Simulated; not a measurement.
# LiBe: one candidate structure

Where does LiBe go from the start given, tungsten carbide type (P-6m2, No. 187)?

Program: an electronic-structure code. Level of theory: DFT PBE, scalar-relativistic, plane waves, PAW. These are calculated values, not measurements.

### Step 1. The structure to begin with

It takes space group P-6m2 (No. 187, hexagonal). Conventional cell: a = 2.953 Å, b = 2.953 Å, c = 2.880 Å, α = 90.00°, β = 90.00°, γ = 120.00°. Li (site symmetry -6m2) has 6 Be at 2.23 Å as nearest neighbours. Around Be (site symmetry -6m2) lie 6 Li at 2.23 Å.

Structure file:

```xyz
2
Lattice="2.9532 0.0000 0.0000 -1.4766 2.5575 0.0000 0.0000 0.0000 2.8804" Properties=species:S:1:pos:R:3 pbc="T T T"
Li    0.0000    0.0000    0.0000
Be    1.4766    0.8525    1.4402
```

This is candidate A: tungsten carbide type (P-6m2, No. 187).

### Step 2. Probe: one point at the start (candidate A)

input.yaml

```yaml
crystal:
  lattice:
    - [2.9531524958, 0.0, 0.0]
    - [-1.4765762479, 2.5575050826, 0.0]
    - [0.0, 0.0, 2.8803531372]
  atoms:
    - { symbol: Li, position: [0.0, 0.0, 0.0] }
    - { symbol: Be, position: [0.6666666667, 0.3333333333, 0.5] }
basis:
  ecutwfc: 420
kpoints:
  mp_grid: { grid: [6, 6, 6] }
hamiltonian:
  xc: pbe
scf:
  occupations: { method: gaussian, width: 0.1 }
  lower_state_search: "off"
output:
  forces: true
  stress: true
  eigenvalues: true
```

The run is started by

```
$ dft run input.yaml --threads 1 --pin off --max-ram 2560MiB --backend cpu --events-out ev --progress --plain --runs-dir out
```

Standard output (excerpt; [...] marks lines left out):

```text
[...]
SCF converged after 6 iterations
Free energy (F): -295.818917 eV
[...]
E sigma→0 (E₀):  -295.816400 eV
Entropy (-TS):   -0.005034 eV (-2.517 meV/atom)
Fermi energy:    3.810882 eV
[...]
--- Forces (eV/Å), atoms counted from 1 ---
  atom   1  Li    -0.00000000    -0.00000000    -0.00000000
  atom   2  Be     0.00000000     0.00000000     0.00000000
[...]
--- Stress (GPa, compression-positive) ---
        6.812484       0.000000       0.000000
        0.000000       6.812484      -0.000000
        0.000000      -0.000000      16.708867
  P = ⅓ Tr σ = 10.1113 GPa (101.113 kbar)
--- Band table (eV; the first three rows and the last of 28) ---
  k-point 0: bands = ["-41.0025", "-2.6809", "8.7881", "11.6133", "11.6133", "14.3826", "16.6411"]
[...]
```

Wall time 0.68 s (1 thread of Arm Neoverse V1, shared host); peak memory 0.25 GiB.

The probe gives pressure 10.1 GPa, largest force 0.00 eV/Å, gap on this mesh none (metal). With stress or forces this large, a rough relaxation on a coarse mesh goes ahead of the careful one.

### Step 3. Coarse relaxation (candidate A)

input.yaml: that of step 2 with these lines changed.

```diff
@@ -21 +21,6 @@
   eigenvalues: true
+relax:
+  adjacent_minimum: "off"
+  f_tol: 0.04
+  max_steps: 70
+  cell: { stress_tol: 0.4 }
```

The run is started by

```
$ dft run input.yaml --threads 1 --pin off --max-ram 2560MiB --backend cpu --events-out ev --progress --plain --runs-dir out
```

Standard output:

```text
Warning: RAYON_NUM_THREADS=1 ignored (pool sized by the plan → 1); use --threads N
Engine: dft, aarch64-unknown-linux-gnu
Pseudopotentials: kind: paw
Pseudopotential: Li, paw, valence charge 3, recommended cutoff 420 eV (normal), Li.paw
Pseudopotential: Be, paw, valence charge 2, recommended cutoff 420 eV (normal), Be.paw
Functional definition: PBE
  parameter kappa = 0.804
  parameter beta = 0.06672455060314922
  exchange = pbe_x(kappa = kappa, mu = beta*pi^2/3)
  correlation = pbe_c(beta = beta)
Crystal: 2 atoms, lattice volume = 21.754 Å³
Basis set: ecut = 420 eV, 405 PW (Γ), exchange–correlation on 40×40×40 points (8 copies of the dense FFT grid, shifted against one another)
Bands: 7, of which v1, the nominal top of the filled ones, is band 3 counted from 1 (2 counted from 0)
Symmetry: 12 space group operations
Space group: P-6m2 (ITA 187), of the structure as read, at distance tolerance 2.8e-5 Å
k-points: 28 of 216 (time reversal used)
Non-local potential: Li, projectors of the file, l = 0: 3, l = 1: 2, l = 2: 1
Non-local potential: Be, projectors of the file, l = 0: 2, l = 1: 2, l = 2: 1
PAW form: soft (Blöchl's): semilocal exchange-correlation on the pseudo side does not see the compensation charge
PAW one-centre angular grid: Li, 110 points (default); XC on 64 Gauss nodes
PAW one-centre angular grid: Be, 110 points (default); XC on 64 Gauss nodes
Initial density: superposition of atomic densities (neutral atoms: chi_scale 0, normalization atom), corrected by the library's trained network
Initial wavefunctions: pseudopotential atomic-orbital guess
Functional: x = pbe(κ = 0.804, μ = 0.2195149727645171), c = pbe(β = 0.06672455060314922)
SCF iter   1: F=—  HF=-295.822051 eV  |F-HF|=—  |Δ(HF+E_count)|=         —  Δρ=5.12e-3  dr2=9.26e-3  ethr=1.77e-3  ⟨swp⟩=4.9  Hψ=1556  notcnv=0
preconditioner: auto → none  [insulator: Δε(μ)=0.224 eV  Ē_g=10.197 eV  σ=0.100 eV  W_gap=0.78  n_scr=0 (ndim 8)  ℏωp=13.8 eV  f_vac=0.000  D(μ)=1.04/eV (n_scr^D=8)  ε∞_Penn≈2.8]
SCF iter   2: F=—  HF=-295.819229 eV  |F-HF|=—  |Δ(HF+E_count)|=   2.82e-3  Δρ=1.76e-3  dr2=1.03e-3  ethr=1.85e-4  ⟨swp⟩=1.0  Hψ=420  notcnv=0
SCF iter   3: F=—  HF=-295.818914 eV  |F-HF|=—  |Δ(HF+E_count)|=   3.15e-4  Δρ=1.36e-4  dr2=1.74e-6  ethr=2.06e-5  ⟨swp⟩=1.8  Hψ=224  notcnv=0
SCF iter   4: F=—  HF=-295.818917 eV  |F-HF|=—  |Δ(HF+E_count)|=   3.19e-6  Δρ=9.87e-6  dr2=2.90e-8  ethr=3.47e-8  ⟨swp⟩=2.1  Hψ=232  notcnv=0
iter 5 did not close the SCF: its close was put off for the readings that it lacked (scf_convergence_deferred on its scf_iter line)
SCF iter   5: F=-295.818917 eV  HF=-295.818917 eV  |F-HF|=9.12e-11  |Δ(HF+E_count)|=   9.50e-9  Δρ=1.34e-6  dr2=2.84e-10  ethr=5.80e-10  ⟨swp⟩=1.9  Hψ=240  notcnv=0
SCF iter   6: F=-295.818917 eV  HF=-295.818917 eV  |F-HF|=9.66e-13  |Δ(HF+E_count)|=  1.03e-10  Δρ=9.32e-8  dr2=6.91e-13  ethr=5.68e-12  ⟨swp⟩=1.9  Hψ=619  notcnv=0
SCF 1 converged in 6 iterations: F = -295.818917 eV  dr2 = 6.91e-13
relax step   1: F+E_penalty+E_count = -295.81891747 eV  Δ(F+E_penalty+E_count) = +0.000e0 eV  max|allowed force component| = 2.082e-16 eV/Å  Δτ_max = 0.0000 Å  P = +10.111 GPa  Ω = 21.754 Å³  (6 SCF iters, dr2 threshold 1.00e-7 eV, accepted)
Crystal: 2 atoms, lattice volume = 23.320 Å³
Basis set: ecut = 420 eV, 419 PW (Γ), exchange–correlation on 40×40×40 points (8 copies of the dense FFT grid, shifted against one another)
Initial density: handed on by an earlier stage of this run
Initial wavefunctions: those handed on with the density
iter 1 solved again at ethr=3.07e-5 eV; its pass at ethr=3.10e-3 eV (dr2=1.53e-3 eV) is discarded
SCF iter   1: F=—  HF=-295.923614 eV  |F-HF|=—  |Δ(HF+E_count)|=         —  Δρ=2.26e-3  dr2=1.53e-3  ethr=3.07e-5  ⟨swp⟩=1.0  Hψ=1872  notcnv=0
preconditioner: auto → none  [insulator: Δε(μ)=0.187 eV  Ē_g=9.750 eV  σ=0.100 eV  W_gap=0.77  n_scr=2 (ndim 8)  ℏωp=13.3 eV  f_vac=0.000  D(μ)=1.48/eV (n_scr^D=20)  ε∞_Penn≈2.9]
SCF iter   2: F=—  HF=-295.922980 eV  |F-HF|=—  |Δ(HF+E_count)|=   6.34e-4  Δρ=9.93e-4  dr2=2.78e-4  ethr=3.07e-5  ⟨swp⟩=1.0  Hψ=196  notcnv=0
SCF iter   3: F=—  HF=-295.922824 eV  |F-HF|=—  |Δ(HF+E_count)|=   1.56e-4  Δρ=6.51e-5  dr2=6.41e-7  ethr=5.56e-6  ⟨swp⟩=2.0  Hψ=238  notcnv=0
SCF iter   4: F=—  HF=-295.922877 eV  |F-HF|=—  |Δ(HF+E_count)|=   5.23e-5  Δρ=6.41e-6  dr2=4.76e-9  ethr=4.00e-9  ⟨swp⟩=5.0  Hψ=985  notcnv=0
SCF iter   5: F=-295.922877 eV  HF=-295.922877 eV  |F-HF|=9.23e-11  |Δ(HF+E_count)|=   1.27e-9  Δρ=1.14e-6  dr2=1.43e-10  ethr=9.51e-11  ⟨swp⟩=1.5  Hψ=546  notcnv=0
SCF 2 converged in 5 iterations: F = -295.922877 eV  dr2 = 1.43e-10
relax step   2: F+E_penalty+E_count = -295.92287665 eV  Δ(F+E_penalty+E_count) = -1.040e-1 eV  max|allowed force component| = 4.163e-17 eV/Å  Δτ_max = 0.0000 Å  P = +5.448 GPa  Ω = 23.320 Å³  energy of the carried Pulay correction = -1.608e-4 eV  (5 SCF iters, dr2 threshold 2.00e-7 eV, accepted)
Crystal: 2 atoms, lattice volume = 24.588 Å³
Basis set: ecut = 420 eV, 467 PW (Γ), exchange–correlation on 40×40×40 points (8 copies of the dense FFT grid, shifted against one another)
iter 1 solved again at ethr=2.76e-5 eV; its pass at ethr=3.10e-3 eV (dr2=1.38e-3 eV) is discarded
SCF iter   1: F=—  HF=-295.989090 eV  |F-HF|=—  |Δ(HF+E_count)|=         —  Δρ=1.83e-3  dr2=1.39e-3  ethr=2.76e-5  ⟨swp⟩=1.1  Hψ=1889  notcnv=0
preconditioner: auto → none  [metal: Δε(μ)=0.073 eV  Ē_g=9.408 eV  σ=0.100 eV  W_gap=0.39  n_scr=2 (ndim 8)  ℏωp=13.0 eV  f_vac=0.000  D(μ)=2.65/eV (n_scr^D=28)]
SCF iter   2: F=—  HF=-295.988536 eV  |F-HF|=—  |Δ(HF+E_count)|=   5.54e-4  Δρ=7.33e-4  dr2=1.82e-4  ethr=2.76e-5  ⟨swp⟩=1.1  Hψ=200  notcnv=0
SCF iter   3: F=—  HF=-295.988533 eV  |F-HF|=—  |Δ(HF+E_count)|=   2.61e-6  Δρ=1.02e-4  dr2=2.07e-6  ethr=3.63e-6  ⟨swp⟩=1.8  Hψ=228  notcnv=0
SCF iter   4: F=-295.988532 eV  HF=-295.988532 eV  |F-HF|=1.49e-9  |Δ(HF+E_count)|=   8.88e-7  Δρ=1.49e-5  dr2=2.67e-8  ethr=4.00e-9  ⟨swp⟩=5.0  Hψ=994  notcnv=0
SCF 3 converged in 4 iterations: F = -295.988532 eV  dr2 = 2.67e-8
relax step   3: F+E_penalty+E_count = -295.98853248 eV  Δ(F+E_penalty+E_count) = -6.566e-2 eV  max|allowed force component| = 7.864e-17 eV/Å  Δτ_max = 0.0000 Å  P = +2.180 GPa  Ω = 24.588 Å³  energy of the carried Pulay correction = -2.843e-4 eV  (4 SCF iters, dr2 threshold 2.00e-7 eV, accepted)
[... from here on, the SCF cycles and remarks between the steps are left out ...]
relax step   4: F+E_penalty+E_count = -296.06361220 eV  Δ(F+E_penalty+E_count) = -7.508e-2 eV  max|allowed force component| = 9.714e-17 eV/Å  Δτ_max = 0.0000 Å  P = +0.083 GPa  Ω = 25.171 Å³  energy of the carried Pulay correction = -3.417e-4 eV  (4 SCF iters, dr2 threshold 2.00e-7 eV, accepted)
relax step   5: F+E_penalty+E_count = -296.14789110 eV  Δ(F+E_penalty+E_count) = -8.428e-2 eV  max|allowed force component| = 6.939e-17 eV/Å  Δτ_max = 0.0000 Å  P = -1.259 GPa  Ω = 25.337 Å³  energy of the carried Pulay correction = -3.611e-4 eV  (4 SCF iters, dr2 threshold 2.00e-7 eV, accepted)
relax step   6: F+E_penalty+E_count = -296.27465386 eV  Δ(F+E_penalty+E_count) = -1.268e-1 eV  max|allowed force component| = 3.238e-17 eV/Å  Δτ_max = 0.0000 Å  P = -1.499 GPa  Ω = 24.732 Å³  energy of the carried Pulay correction = -3.118e-4 eV  (5 SCF iters, dr2 threshold 2.00e-7 eV, accepted)
relax step   7: F+E_penalty+E_count = -296.45494375 eV  Δ(F+E_penalty+E_count) = -1.803e-1 eV  max|allowed force component| = 3.585e-17 eV/Å  Δτ_max = 0.0000 Å  P = -1.803 GPa  Ω = 23.896 Å³  energy of the carried Pulay correction = -2.394e-4 eV  (5 SCF iters, dr2 threshold 2.00e-7 eV, accepted)
relax step   8: F+E_penalty+E_count = -296.63971472 eV  Δ(F+E_penalty+E_count) = -1.848e-1 eV  max|allowed force component| = 2.429e-17 eV/Å  Δτ_max = 0.0000 Å  P = -1.022 GPa  Ω = 22.858 Å³  energy of the carried Pulay correction = -1.443e-4 eV  (5 SCF iters, dr2 threshold 2.00e-7 eV, accepted)
relax step   9: F+E_penalty+E_count = -296.79299445 eV  Δ(F+E_penalty+E_count) = -1.533e-1 eV  max|allowed force component| = 3.527e-17 eV/Å  Δτ_max = 0.0000 Å  P = +0.313 GPa  Ω = 21.833 Å³  energy of the carried Pulay correction = -4.568e-5 eV  (4 SCF iters, dr2 threshold 2.00e-7 eV, accepted)
relax step  10: F+E_penalty+E_count = -296.86245117 eV  Δ(F+E_penalty+E_count) = -6.946e-2 eV  max|allowed force component| = 4.048e-17 eV/Å  Δτ_max = 0.0000 Å  P = +1.975 GPa  Ω = 20.969 Å³  energy of the carried Pulay correction = +4.060e-5 eV  (5 SCF iters, dr2 threshold 2.00e-7 eV, accepted)
relax step  11: F+E_penalty+E_count = -296.87980567 eV  Δ(F+E_penalty+E_count) = -1.735e-2 eV  max|allowed force component| = 1.500e-18 eV/Å  Δτ_max = 0.0000 Å  P = +0.086 GPa  Ω = 21.521 Å³  energy of the carried Pulay correction = -2.310e-5 eV  (5 SCF iters, dr2 threshold 2.00e-7 eV, accepted)
relax step  12: F+E_penalty+E_count = -296.88079497 eV  Δ(F+E_penalty+E_count) = -9.893e-4 eV  max|allowed force component| = 2.544e-17 eV/Å  Δτ_max = 0.0000 Å  P = -0.342 GPa  Ω = 21.612 Å³  energy of the carried Pulay correction = -3.450e-5 eV  (4 SCF iters, dr2 threshold 2.00e-7 eV, accepted)
relax step  13: F+E_penalty+E_count = -296.88094993 eV  Δ(F+E_penalty+E_count) = -1.550e-4 eV  max|allowed force component| = 9.252e-18 eV/Å  Δτ_max = 0.0000 Å  P = +0.063 GPa  Ω = 21.465 Å³  energy of the carried Pulay correction = -1.866e-5 eV  (3 SCF iters, dr2 threshold 2.00e-7 eV, accepted)
relax step  14: F+E_penalty+E_count = -296.91558504 eV  Δ(F+E_penalty+E_count) = -3.464e-2 eV  max|allowed force component| = 1.156e-17 eV/Å  Δτ_max = 0.0000 Å  P = +1.118 GPa  Ω = 21.465 Å³  stress off target by 3.19e0 GPa  SCF on the basis re-selected at this cell (its energy is not comparable with the rows above)  (6 SCF iters)
relax step  15: F+E_penalty+E_count = -296.92003932 eV  Δ(F+E_penalty+E_count) = -4.454e-3 eV  max|allowed force component| = 1.850e-17 eV/Å  Δτ_max = 0.0000 Å  P = +0.071 GPa  Ω = 21.838 Å³  energy of the carried Pulay correction = -4.295e-5 eV  (4 SCF iters, dr2 threshold 2.00e-7 eV, accepted)
Basis set: ecut = 420 eV, 411 PW (Γ), exchange–correlation on 32×32×60 points (8 copies of the dense FFT grid, shifted against one another)
iter 1 solved again at ethr=1.00e-8 eV; its pass at ethr=3.10e-3 eV (dr2=5.00e-7 eV) is discarded
SCF iter   1: F=—  HF=-296.920044 eV  |F-HF|=—  |Δ(HF+E_count)|=         —  Δρ=7.67e-5  dr2=9.40e-8  ethr=1.00e-8  ⟨swp⟩=2.5  Hψ=2090  notcnv=0
preconditioner: auto → none  [metal: Δε(μ)=0.085 eV  Ē_g=10.717 eV  σ=0.100 eV  W_gap=0.39  n_scr=2 (ndim 8)  ℏωp=13.8 eV  f_vac=0.000  D(μ)=0.83/eV (n_scr^D=2)]
SCF iter   2: F=—  HF=-296.920084 eV  |F-HF|=—  |Δ(HF+E_count)|=   4.00e-5  Δρ=3.85e-5  dr2=2.55e-8  ethr=1.88e-9  ⟨swp⟩=2.0  Hψ=266  notcnv=0
SCF iter   3: F=—  HF=-296.920085 eV  |F-HF|=—  |Δ(HF+E_count)|=   1.27e-6  Δρ=5.83e-6  dr2=1.03e-8  ethr=5.09e-10  ⟨swp⟩=2.0  Hψ=230  notcnv=0
SCF iter   4: F=-296.920085 eV  HF=-296.920085 eV  |F-HF|=2.62e-11  |Δ(HF+E_count)|=   1.66e-8  Δρ=3.73e-7  dr2=6.57e-11  ethr=2.56e-11  ⟨swp⟩=2.6  Hψ=583  notcnv=0
SCF 16 converged in 4 iterations: F = -296.920085 eV  dr2 = 6.57e-11
relax step  16: F+E_penalty+E_count = -296.92008526 eV  Δ(F+E_penalty+E_count) = -4.594e-5 eV  max|allowed force component| = 1.850e-17 eV/Å  Δτ_max = 0.0000 Å  P = +0.072 GPa  Ω = 21.838 Å³  stress off target by 1.38e-1 GPa  SCF on the basis re-selected at this cell (its energy is not comparable with the rows above)  (4 SCF iters)
basis re-selected at this cell: Δ(F+E_penalty+E_count) = -4.594e-5 eV, ΔP = +0.001 GPa vs the last step (what re-selecting the basis moved, of the pressure what is left beyond the Pulay correction that the steps carried, after the strain that the cell walked since its last selection, with what the two solves' SCF thresholds leave and, on support functions, any second-order correction that the steps lacked; it is no measure of the basis error at this ecutwfc). The dense FFT grid was sized anew with the basis: this SCF ran on 16×16×30 points, the steps before it on 18×18×30, so part of this shift can come from that change (see relax.cell in the input reference). This SCF's stress stands 1.38e-1 GPa from its target on what of the cell is left free (relax.cell.stress_tol is 4.00e-1 GPa) and its largest allowed force component is 1.85e-17 eV/Å (relax.f_tol is 4.00e-2 eV/Å): within both
SCF converged after 4 iterations
Free energy (F): -296.920085 eV
Harris-Foulkes:  -296.920085 eV  (|F-HF|=2.62e-11)
Internal energy: -296.915919 eV  (E = F + TS)
E sigma→0 (E₀):  -296.918002 eV
Entropy (-TS):   -0.004166 eV (-2.083 meV/atom)
Fermi energy:    4.496183 eV
--- Per-component energies (eV) ---
  E_band       = -79.432666
  E_kinetic    = 40.950117
  E_local      = -117.659129  (includes V_loc(G=0)·N_el)
  E_nonlocal   = -28.562507
  E_hartree    = 36.628851
  E_xc         = -29.551531
  E_vxc        = -33.417980  (∫ρ·V_xc dr)
  E_paw        = -80.540801  (= ΣΔE_a)
  E_vpaw       = -14.000850  (= ΣTr[D̂ρ^β])
  E_aug_tail   = 0.000017  (compensation charges beyond the density's cutoff)
  E_ewald      = -118.180936
  E_smearing   = -0.004166  (= −TS)
  E_closure    = 0.000000  (closes the sum)
  Σ components = -296.920085   (vs F -296.920085, Δ=0.00e0)
--- Forces (eV/Å), atoms counted from 1 ---
  atom   1  Li     0.00000000    -0.00000000     0.00000000
  atom   2  Be     0.00000000     0.00000000    -0.00000000
  max |Σ_I F_I| component: 4.63e-18 eV/Å
--- Stress (GPa, compression-positive) ---
        0.137892       0.000000      -0.000000
        0.000000       0.137892      -0.000000
       -0.000000      -0.000000      -0.059385
  P = ⅓ Tr σ = 0.0721 GPa (0.721 kbar)
--- Band table (eV; the first three rows and the last of 28) ---
  k-point 0: bands = ["-41.6998", "-3.0890", "1.5966", "6.5761", "19.9395", "20.4025", "20.4025"]
  k-point 1: bands = ["-41.6998", "-3.0274", "1.1959", "7.4160", "18.1679", "20.4322", "20.4322"]
  k-point 2: bands = ["-41.6997", "-2.8870", "0.5403", "9.4184", "15.0948", "20.4926", "20.4926"]
  k-point 27: bands = ["-41.5230", "5.2230", "5.5707", "6.8709", "8.2651", "10.0151", "14.8472"]
--- Relaxed structure (14 steps of the walk, 14 accepted, 2 SCFs on fresh bases) ---
  F+E_penalty+E_count = -296.92008526 eV   max|allowed force component| = 1.850e-17 eV/Å   (the final SCF, on the basis selected at the relaxed cell)
  cell:  # Å, volume = 21.8378 Å³
    - [2.3906794417895147, -3.1223526764291956e-17, -1.8649457179577033e-17]
    - [-1.1953397208947574, 2.0703891288949214, 9.324728589788509e-18]
    - [-1.818972185513512e-17, -9.256939215549657e-33, 4.4119911348979794]
  atoms:
    - { symbol: Li, position: [-2.7755575615628895e-17, 2.2566407026645542e-32, -5.014827659967344e-35] }
    - { symbol: Be, position: [0.6666666666666665, 0.3333333333333333, 0.5] }
```

Run time: 12 s. Hardware: 1 thread of Arm Neoverse V1, shared host; peak memory 0.26 GiB.

The steps of the relaxation:

| step | energy from step 1 (eV/cell) | largest force component (eV/Å) | pressure (GPa) | volume (Å³) |
| --- | --- | --- | --- | --- |
| 1 | 0.0000 | 0.0000 | 10.11 | 21.75 |
| 2 | -0.1040 | 0.0000 | 5.45 | 23.32 |
| 3 | -0.1696 | 0.0000 | 2.18 | 24.59 |
| 4 | -0.2447 | 0.0000 | 0.08 | 25.17 |
| 5 | -0.3290 | 0.0000 | -1.26 | 25.34 |
| 6 | -0.4557 | 0.0000 | -1.50 | 24.73 |
| 7 | -0.6360 | 0.0000 | -1.80 | 23.90 |
| 8 | -0.8208 | 0.0000 | -1.02 | 22.86 |
| 9 | -0.9741 | 0.0000 | 0.31 | 21.83 |
| 10 | -1.0435 | 0.0000 | 1.98 | 20.97 |
| 11 | -1.0609 | 0.0000 | 0.09 | 21.52 |
| 12 | -1.0619 | 0.0000 | -0.34 | 21.61 |
| 13 | -1.0620 | 0.0000 | 0.06 | 21.47 |
| 14 | -1.0967 | 0.0000 | 1.12 | 21.47 |
| 15 | -1.1011 | 0.0000 | 0.07 | 21.84 |
| 16 | -1.1012 | 0.0000 | 0.07 | 21.84 |

Step 1 is the start. Steps 14, 16 each repeat the geometry before them on a plane-wave basis chosen anew, so the energy can jump there without any move.

|  | before | after | change |
| --- | --- | --- | --- |
| a (Å) | 2.953 | 2.391 | -19.0 % |
| b (Å) | 2.953 | 2.391 | -19.0 % |
| c (Å) | 2.880 | 4.412 | +53.2 % |
| volume (Å³/atom) | 10.88 | 10.92 | +0.4 % |
| shortest distance (Å) | 2.232 | 2.391 | +7.1 % |
| space group (0.01 Å) | P-6m2 | P-6m2 | same |

The run keeps the 12 symmetry operations of the start, so it could not have lowered the symmetry.

### Step 4. Coarse relaxation (candidate A)

input.yaml: that of step 3 with these lines changed.

```diff
@@ -2,5 +2,5 @@
   lattice:
-    - [2.9531524958, 0.0, 0.0]
-    - [-1.4765762479, 2.5575050826, 0.0]
-    - [0.0, 0.0, 2.8803531372]
+    - [2.3906794418, 0.0, 0.0]
+    - [-1.1953397209, 2.0703891289, 0.0]
+    - [0.0, 0.0, 4.4119911349]
   atoms:
@@ -11,3 +11,3 @@
 kpoints:
-  mp_grid: { grid: [6, 6, 6] }
+  mp_grid: { grid: [12, 12, 4] }
 hamiltonian:
```

The run is started by

```
$ dft run input.yaml --threads 1 --pin off --max-ram 2560MiB --backend cpu --events-out ev --progress --plain --runs-dir out
```

Standard output (excerpt; [...] marks lines left out):

```text
Warning: RAYON_NUM_THREADS=1 ignored (pool sized by the plan → 1); use --threads N
[...]
Pseudopotentials: kind: paw
Pseudopotential: Li, paw, valence charge 3, recommended cutoff 420 eV (normal), Li.paw
Pseudopotential: Be, paw, valence charge 2, recommended cutoff 420 eV (normal), Be.paw
Functional definition: PBE
[...]
Crystal: 2 atoms, lattice volume = 21.838 Å³
[...]
--- Relaxed structure (3 steps of the walk, 3 accepted, 1 SCFs on fresh bases) ---
  F+E_penalty+E_count = -296.91551274 eV   max|allowed force component| = 5.782e-18 eV/Å   (the final SCF, on the basis selected at the relaxed cell)
  cell:  # Å, volume = 21.6908 Å³
    - [2.3968039117958964, 7.028261230962427e-33, 0.0]
    - [-1.1984019558979482, 2.0756930755051632, 0.0]
    - [0.0, 0.0, 4.359938685572034]
  atoms:
    - { symbol: Li, position: [-2.7755575615628914e-17, 1.2403014277215436e-33, 0.0] }
    - { symbol: Be, position: [0.6666666666666667, 0.33333333333333337, 0.5] }
```

Wall time 4.8 s (1 thread of Arm Neoverse V1, shared host); peak memory 0.27 GiB.

Relaxation path:

| step | E - E(step 1) (eV/cell) | largest force component (eV/Å) | pressure (GPa) | volume (Å³) |
| --- | --- | --- | --- | --- |
| 1 | 0.0000 | 0.0000 | -0.32 | 21.84 |
| 2 | -0.0017 | 0.0000 | 0.17 | 21.63 |
| 3 | -0.0019 | 0.0000 | 0.02 | 21.69 |
| 4 | -0.0019 | 0.0000 | 0.02 | 21.69 |

Step 1 is the start. Step 4 repeats the geometry before it on a plane-wave basis chosen anew for that cell, so its energy need not be comparable with the rows above.

|  | before | after | change |
| --- | --- | --- | --- |
| a (Å) | 2.391 | 2.397 | +0.3 % |
| b (Å) | 2.391 | 2.397 | +0.3 % |
| c (Å) | 4.412 | 4.360 | -1.2 % |
| volume (Å³/atom) | 10.92 | 10.85 | -0.7 % |
| shortest distance (Å) | 2.391 | 2.397 | +0.3 % |
| space group (0.01 Å) | P-6m2 | P-6m2 | same |

The run keeps the 12 symmetry operations of the start, so it could not have lowered the symmetry.

(Continued in part 2 of 4.)
